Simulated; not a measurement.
# GaH4+ (singlet): trial inputs and their diagnosis at distance Ga1–H2 = 5.215 Å

3 inputs are run for GaH4+ (singlet) as typed; the log has to tell whether the result can be used and what must change.

Method: the settings change from run to run; program: unnamed code, Gaussian basis.

35 further runs of the same task are left out: 22 for a known fault of the program, 10 that didn't finish, 3 set aside as unsound or not needed.

### 1 The system

The geometry derives from a PBE0/def2-TZVP stationary point (not a proven minimum). One bond is set to the value named and the two fragments are kept rigid. No spin-orbit coupling is included. 

5 atoms, charge 1, spin multiplicity 1.

Atoms are counted from 1 here; the program's logs count them from 0.

Bond lengths: Ga1–H4 1.527 Å, H3–H5 0.765 Å.

### 2 Attempt 1

in.yaml reads:

```yaml
crystal:
  periodic: [false, false, false]
  atoms:
    - {symbol: Ga, position_ang: [0.000000, -0.050175, -0.050485]}
    - {symbol: H, position_ang: [0.000000, 5.142007, -0.537791]}
    - {symbol: H, position_ang: [0.000000, 0.332347, 2.111599]}
    - {symbol: H, position_ang: [0.000000, -1.570848, -0.193206]}
    - {symbol: H, position_ang: [0.000000, -0.432697, 2.111599]}
basis:
  gaussian: {orbitals: "6-31G*"}
total_charge: 1
correlation: {active_space: {window: {electrons: 2, orbitals: 2}, states: [{multiplicity: 1, irrep: T2g, weights: [1]}]}}
scf: {lower_state_search: light}
```

Command:

```console
$ dft run in.yaml --threads 1 --pin off --events-out ev --progress --plain --max-ram 2393MiB
```

What it wrote:

```text
Functional definition: HF
  name "HF"
  cite "Fock, Z. Phys. 61, 126 (1930) doi:10.1007/BF01340294"
  parent pbe
  exchange = exact_x
  correlation = 0
the irreps are read with x along [0.000, 1.000, 0.000], y along [0.000, 0.000, 1.000] and z along [1.000, 0.000, 0.000] of the geometry given
721 factors; integrals over basis functions are off by at most 2.3e-7 eV
mean field evaluation 1: about -52371.2269 eV, gradient 1.1e1 eV
mean field evaluation 2: about -52371.2441 eV, gradient 1.1e1 eV
mean field evaluation 4: about -52369.0911 eV, gradient 2.1e1 eV
mean field evaluation 8: about -52373.8353 eV, gradient 3.9e-1 eV
mean field -52373.83730537 eV, -1924.7030207103 hartree, gradient 2.7e-6 eV, S^2 0.000000; 0 other end points of the search recorded, 0 dependent functions left out
reference -52373.83730537 eV, -1924.7030207103 hartree; 17, 17 occupied and 26, 26 virtual orbitals, 721 factors
Error: the irrep T2g is not accepted for these orbitals, which take A', A'', or 1 to 2
```

It took 0.54 s on 1 thread of Arm Neoverse V1, shared host.

What is wrong: The run stopped with an error. The symmetry label isn't in the molecule's group. Cure: name an irrep that the log lists.

### 3 Attempt 2

in.yaml reads:

```yaml
crystal:
  periodic: [false, false, false]
  atoms:
    - {symbol: Ga, position_ang: [0.000000, -0.050175, -0.050485]}
    - {symbol: H, position_ang: [0.000000, 5.142007, -0.537791]}
    - {symbol: H, position_ang: [0.000000, 0.332347, 2.111599]}
    - {symbol: H, position_ang: [0.000000, -1.570848, -0.193206]}
    - {symbol: H, position_ang: [0.000000, -0.432697, 2.111599]}
basis:
  gaussian: {orbitals: def2-mTZVP}
total_charge: 1
magnetization: {spin_polarized: false}
correlation: {method: ccsd_t, frozen_orbitals: {Ga: 0}}
accuracy: high
output: {forces: true}
```

The command is unchanged.

What it wrote:

```text
Functional definition: HF
  name "HF"
  cite "Fock, Z. Phys. 61, 126 (1930) doi:10.1007/BF01340294"
  parent pbe
  exchange = exact_x
  correlation = 0
Error: "frozen_orbitals" has no count for H
```

It took 0.06 s on 1 thread of Arm Neoverse V1, shared host.

Diagnosis: The run was refused. The frozen-orbital counts are incomplete or too large. To mend it, leave frozen_orbitals out, or give each element a count that its core has.

### 4 Attempt 3

in.yaml reads:

```yaml
crystal:
  periodic: [false, false, false]
  atoms:
    - {symbol: Ga, position_ang: [0.000000, -0.050175, -0.050485]}
    - {symbol: H, position_ang: [0.000000, 5.142007, -0.537791]}
    - {symbol: H, position_ang: [0.000000, 0.332347, 2.111599]}
    - {symbol: H, position_ang: [0.000000, -1.570848, -0.193206]}
    - {symbol: H, position_ang: [0.000000, -0.432697, 2.111599]}
basis:
  gaussian: {orbitals: cc-pVDZ}
total_charge: 1
correlation: {method: sc_nevpt2, electrons: outside_noble_gas, active_space: {window: {electrons: 2, orbitals: 2}}}
magnetization: {spin_polarized: true, initial_magnetization: 0}
```

Launched as before.

What it wrote:

```text
Error: invalid value for `correlation.active_space`: it starts from restricted Hartree–Fock orbitals; set hamiltonian.xc: hf without magnetization.spin_polarized
```

It took 0.03 s on 1 thread of Arm Neoverse V1, shared host.

What is wrong: The run was refused. An active space is asked on unrestricted orbitals. Cure: drop spin_polarized: true.

### 5 How the runs ended

```
attempt                      level                ended                                                  cause    time
      1         CASSCF(2,2)/6-31G*  stopped by an error       the symmetry label isn't in the molecule's group  0.54 s
      2  CCSD(T) on RHF/def2-mTZVP              refused  the frozen-orbital counts are incomplete or too large  0.06 s
      3        NEVPT2(2,2)/cc-pVDZ              refused      an active space is asked on unrestricted orbitals  0.03 s
```

1 stopped by an error, 2 refused.
